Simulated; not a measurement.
# An interface of BePd on AlNi, part 2 of 4

This session takes AlNi and sets out to strain BePd to the base's plane, then build the interface, and read its line-up and energy.

DFT PBE, scalar-relativistic, plane waves, PAW. Earlier steps stand in the parts before.

### Step 7. Changed: starting moments, ecutwfc 33.1 Ry, n_extra_bands 8, spin_polarized true

input.yaml reads:

```yaml
crystal:
  lattice:
    - [2.8930835341, 0.0, 0.0]
    - [0.0, 4.0914378415, -0.0010290872]
    - [0.0, 2.045229212, 1.9530270526]
  atoms:
    - { symbol: Be, position: [0.0, 0.0, 0.0], spin: 0.2 }
    - { symbol: Pd, position: [0.5, 0.5, 0.0], spin: 0.2 }
basis:
  ecutwfc: "33.1 Ry"
kpoints:
  mp_grid: { grid: [12, 9, 17] }
hamiltonian:
  xc: pbe
scf:
  occupations: { method: gaussian, width: 0.1 }
  n_extra_bands: 8
output:
  forces: true
  eigenvalues: true
  stress: true
magnetization:
  spin_polarized: true
```

Launch:

```bash
$ dft run input.yaml --threads 4 --pin off --max-ram 10240MiB --backend cpu --events-out ev --progress --plain --runs-dir out
```

The log of the run, cut to the lines that bear on the results:

```text
Warning: RAYON_NUM_THREADS=4 ignored (pool sized by the plan → 4); use --threads N
scf.n_extra_bands = 8 over 10 filled bands (N_el = 20.0): the run solves 18 bands
[...]
Pseudopotentials: kind: paw
Pseudopotential: Be, paw, valence charge 2, recommended cutoff 420 eV (normal), Be.paw
Pseudopotential: Pd, paw, valence charge 18, recommended cutoff 420 eV (normal), Pd.paw
Functional definition: PBE
[...]
Crystal: 2 atoms, lattice volume = 23.124 Å³
Basis set: ecut = 450.3484423711014 eV, 483 PW (Γ), exchange–correlation on 48×60×40 points (8 copies of the dense FFT grid, shifted against one another)
[...]
WARN: the starting moments were not kept: the SCF closed with an absolute magnetisation of 1.5e-6 μB, where they sum to 0.4 μB in size (2 sites). That is at most 0.1 of that sum. Measured as dr2_m measures the in/out step, that magnetisation stands 3.8e-13 eV from none, at or under the [...]
Fermi energy:    16.132320 eV
[...]
--- Forces (eV/Å), atoms counted from 1 ---
  atom   1  Be     0.00000000     0.00000000     0.00000000
  atom   2  Pd     0.00000000     0.00000000     0.00000000
[...]
--- Stress (GPa, compression-positive) ---
       -3.717660       0.000000       0.000000
        0.000000      -6.223544      -0.004126
        0.000000      -0.004126      -0.003657
  P = ⅓ Tr σ = -3.3150 GPa (-33.150 kbar)
--- Band table (eV; the first three rows and the last of 1078) ---
  k-point 0 ↑: bands = ["-69.1708", "-34.8350", "-34.8222", "-34.7926", "6.7374", "10.7862", "10.8336", "13.7591", "13.8937", "13.9055", "20.9837", "21.5186", "21.7730", "29.9010", "30.2060", "32.2590", "38.6060", "38.7638"]
[...]
```

Run time: 3.4 s. Hardware: 4 threads of AMD EPYC 9R45 (Zen 5), shared host; peak memory 0.69 GiB.

```csv
run,ending,energy change,pressure (GPa),gap (eV),force (eV/Å),cycles,time
step 6,converged,0,-3.3,0.00,0.00,-,3.9 s
variant,converged,-0.5 meV/atom,-3.3,0.00,0.00,14,3.4 s
```

Changing the spin polarisation, cutoff and band count moves the energy by -0.5 meV/atom. The moments died out, so spin adds nothing to this shift.

The pressure that remains comes from the held plane.

### Step 8. Single point of the strained film

input.yaml reads:

```yaml
crystal:
  lattice:
    - [2.8930835341, 0.0, 0.0]
    - [0.0, 4.0914378415, -0.0010290872]
    - [0.0, 2.045229212, 1.9530270526]
  atoms:
    - { symbol: Be, position: [0.0, 0.0, 0.0] }
    - { symbol: Pd, position: [0.5, 0.5, 0.0] }
basis:
  ecutwfc: 420
kpoints:
  mp_grid: { grid: [12, 9, 17] }
hamiltonian:
  xc: pbe
scf:
  occupations: { method: gaussian, width: 0.1 }
output:
  forces: true
  stress: true
  eigenvalues: true
```

Launch:

```bash
$ dft run input.yaml --threads 4 --pin off --max-ram 10240MiB --backend cpu --events-out ev --progress --plain --runs-dir out
```

The log of the run, cut to the lines that bear on the results:

```text
Warning: RAYON_NUM_THREADS=4 ignored (pool sized by the plan → 4); use --threads N
[...]
[... 4 set-up lines as earlier in the session ...]
[...]
Crystal: 2 atoms, lattice volume = 23.124 Å³
[...]
  atom   2  Pd     0.00000000     0.00000000     0.00000000
[...]
--- Stress (GPa, compression-positive) ---
       -3.711801       0.000000       0.000000
        0.000000      -6.216887      -0.004246
        0.000000      -0.004246      -0.000108
  P = ⅓ Tr σ = -3.3096 GPa (-33.096 kbar)
--- Band table (eV; the first three rows and the last of 539) ---
  k-point 0: bands = ["-69.1691", "-34.8339", "-34.8210", "-34.7915", "6.7376", "10.7862", "10.8337", "13.7593", "13.8939", "13.9057", "20.9841", "21.5190", "21.7735", "29.9015"]
[...]
```

Wall time 0.84 s (4 threads of AMD EPYC 9R45 (Zen 5), shared host); peak memory 0.51 GiB.

### Step 9. The interface cell

10 atoms of BePd (110) lie on 10 atoms of AlNi (110), repeated as a superlattice. The planes that meet are AlNi and BePd at one interface, AlNi and BePd at the other. The film continues the base's lattice.

The stack as built. Layers, bottom to top:

```csv
plane,atoms per cell,height over the lowest (Å)
1,AlNi,0.00
2,AlNi,2.05
3,AlNi,4.09
4,AlNi,6.14
5,AlNi,8.18
6,BePd,10.18
7,BePd,12.14
8,BePd,14.09
9,BePd,16.04
10,BePd,18.00
```

(Part 2 of 4 ends here.)
